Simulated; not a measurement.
# AsN: a trial structure relaxed, part 4 of 4

The task: take a trial cell of AsN to zero force and stress.

DFT PBE, scalar-relativistic, plane waves, PAW.

### Step 5. Second relaxation, mesh chosen anew

input.yaml reads:

```yaml
crystal:
  lattice:
    - [2.96565498, -0.0049916177, 0.0]
    - [-1.478518973, 2.5708553969, 0.0]
    - [0.0, 0.0, 25.6973407895]
  atoms:
    - { symbol: As, position: [0.9940402453, 0.9945744408, 0.3103503942] }
    - { symbol: "N", position: [0.6607062747, 0.3279070492, 0.2733675913] }
  periodic: [true, true, false]
basis:
  ecutwfc: 420
kpoints:
  mp_grid: { grid: [12, 12, 1] }
hamiltonian:
  xc: pbe
scf:
  occupations: { method: gaussian, width: 0.02 }
output:
  forces: true
  stress: true
  eigenvalues: true
relax:
  adjacent_minimum: "off"
  f_tol: 0.01
  max_steps: 80
  cell: { stress_2d_tol: 0.02 }
```

Command:

```
dft run input.yaml --threads 1 --pin off --max-ram 2048MiB --backend cpu --events-out ev --progress --plain --runs-dir out
```

Log (excerpt; [...] marks lines left out):

```text
Warning: 5 symmetry operations that the atoms keep within the bar at which the run's group was sought (crystal.symmetry.tolerance 1.0e-5, or twice it) were not taken beside the 1 unitary ones that the detection took (of a slab, those that keep its plane). If the more symmetric cell is [...]
Warning: RAYON_NUM_THREADS=1 ignored (pool sized by the plan → 1); use --threads N
[...]
Pseudopotentials: kind: paw
Pseudopotential: As, paw, valence charge 15, recommended cutoff 420 eV (normal), As.paw
Pseudopotential: N, paw, valence charge 5, recommended cutoff 420 eV (normal), N.paw
[...]
  ° read free of the cell's end (the report's vacuum.weakly_bound_levels)
--- Relaxed structure (1 steps of the walk, 1 accepted, 1 SCFs on fresh bases) ---
  F+E_penalty+E_count = -5238.86003050 eV   max|allowed force component| = 5.505e-4 eV/Å   (the final SCF, on the basis selected at the relaxed cell)
  cell:  # Å, volume = 195.7338 Å³
    - [2.96565498, -0.0049916177, 0.0]
    - [-1.478518973, 2.5708553969, 0.0]
    - [0.0, 0.0, 25.6973407895]
  atoms:
    - { symbol: As, position: [0.9940402453, 0.9945744408, 0.31035039420000005] }
    - { symbol: N, position: [0.6607062747000001, 0.3279070492, 0.27336759130000005] }
```

Run time: 52 s. Hardware: 1 thread of Arm Neoverse V2, shared host; peak memory 0.51 GiB.

The steps of the relaxation:

```csv
step,energy from step 1 (eV/cell),largest force component (eV/Å),area (Å²)
1,0.0000,0.0006,7.617
2,0.0000,0.0006,7.617
```

Step 1 is the start. The plane-wave basis is chosen anew at step 2, where the geometry repeats and the energy can jump.

```csv
,before,after
a (Å),2.966,2.966
b (Å),2.966,2.966
γ (°),120.0,120.0
area (Å²/atom),3.81,3.81
thickness between outermost nuclei (Å),0.95,0.95
shortest distance (Å),1.958,1.958
layer group,p3m1 (No. 69),p3m1 (No. 69)
```

### Step 6. Variant: lower_state_search full

Changes to input.yaml since step 5:

```diff
@@ -17,10 +17,6 @@
   occupations: { method: gaussian, width: 0.02 }
+  lower_state_search: full
 output:
   forces: true
+  eigenvalues: true
   stress: true
-  eigenvalues: true
-relax:
-  adjacent_minimum: "off"
-  f_tol: 0.01
-  max_steps: 80
-  cell: { stress_2d_tol: 0.02 }
```

Command:

```
dft run input.yaml --threads 1 --pin off --max-ram 2048MiB --backend cpu --events-out ev --progress --plain --runs-dir out
```

Log (excerpt; [...] marks lines left out):

```text
Warning: 5 symmetry operations that the atoms keep within the bar at which the run's group was sought (crystal.symmetry.tolerance 1.0e-5, or twice it) were not taken beside the 1 unitary ones that the detection took (of a slab, those that keep its plane). If the more symmetric cell is [...]
Warning: RAYON_NUM_THREADS=1 ignored (pool sized by the plan → 1); use --threads N
[...]
--- Forces (eV/Å), atoms counted from 1 ---
  atom   1  As    -0.00001790    -0.00003664     0.00047961
  atom   2  N      0.00001730     0.00003636    -0.00049581
[...]
--- 2D stress c σ (N/m, compression-positive) ---
       -0.000474       0.000226       0.000000
        0.000226      -0.001361       0.000000
        0.000000       0.000000       0.000000
  P = ½ c Tr σ = -0.0009 N/m
--- Band table (eV; the first three rows and the last of 74) ---
  k-point 0: bands = ["-42.3521", "-42.3521", "-42.2099", "-42.2099", "-42.1956", "-24.3734", "-14.2920", "-8.1609", "-8.1608", "-7.0280", "-4.0276", "-1.2278 (-1.2375°)", "-0.2377", "-0.2086"]
[...]
  ° read free of the cell's end (the report's vacuum.weakly_bound_levels)
```

Wall time 65 s (1 thread of Arm Neoverse V2, shared host); peak memory 0.53 GiB.

```csv
run,ending,energy change,gap (eV),force (eV/Å),cycles,time
step 5,converged,0,2.00,0.00,-,52 s
variant,converged,0.0 meV/atom,2.00,0.00,7,65 s
```

The changed input (search for lower states) leaves the energy the same to the digits printed.

### Step 7. Results

The summary covers parts 1 to 4. Changes of volume or cell count from the first structure of part 1.

```
                                                              quantity                                 value
                                symmetry at the end (tolerance 0.02 Å)             layer group p3m1 (No. 69)
                                                          relaxed cell  a = 2.966 Å, b = 2.966 Å, γ = 120.0°
                                                                  area                          3.81 Å²/atom
                                    thickness between outermost nuclei                                0.95 Å
energy over the elements (uncorrected; H, N, O, F and Cl as molecules)                         +0.64 eV/atom
                                                       gap on the mesh                               2.00 eV
```

The symmetry goes from layer group p1 (No. 1) to layer group p3m1 (No. 69), and the area per atom shrinks by 7.1 % from the first guess. With a positive formation energy it can't be a ground state. No finished test with a distortion of lower symmetry is shown, so the end may be a saddle point.
